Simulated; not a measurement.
LaSi3Os: equation of state with PBE

Crystal: LaSi3Os.

```xyz
5
Lattice="-2.1429 2.1429 4.9899 2.1429 -2.1429 4.9899 2.1429 2.1429 -4.9899" Properties=species:S:1:pos:R:3 pbc="T T T"
Os    0.0000    0.0000    6.5403
La    0.0000    0.0000    9.9656
Si    0.0000    2.1429    2.5989
Si    2.1429    0.0000    2.5989
Si    0.0000    0.0000    4.1841
```

The cell comes from a database or a generator and needn't be the stable form of this composition.

| Quantity | Value |
| --- | --- |
| Program | unnamed code |
| Task | equation of state |
| Functional | PBE |
| Potentials or basis | built-in PAW |
| Cutoff | 420 eV |
| Density cutoff | 1680 eV |
| k mesh | 9 × 9 × 9 |
| Occupations | fermi-dirac, width 0.05 eV |
| Spin | no spin polarisation |

```yaml
Equilibrium_volume: 18.50 Å³/atom
Bulk_modulus_at_fixed_shape_and_positions: 134 GPa
Pressure_derivative_of_the_bulk_modulus: 4.4
```

Energy against volume, from the lowest point:
| volume (Å³/atom) | energy (meV/atom) |
| --- | --- |
| 17.232 | 40.36 |
| 17.598 | 19.28 |
| 17.965 | 6.10 |
| 18.332 | 0.00 |
| 18.698 | 0.28 |
| 19.065 | 6.29 |
| 19.432 | 17.45 |

All runs of the series together: 83 s on 2 threads of Arm Neoverse V1 (shared host).

Caveat: the cell was scaled at fixed shape and fractional positions, which overstates the stiffness of a crystal with free parameters, most of all of layers and chains. Spin-orbit coupling is left out, which matters for the levels of La, Os.
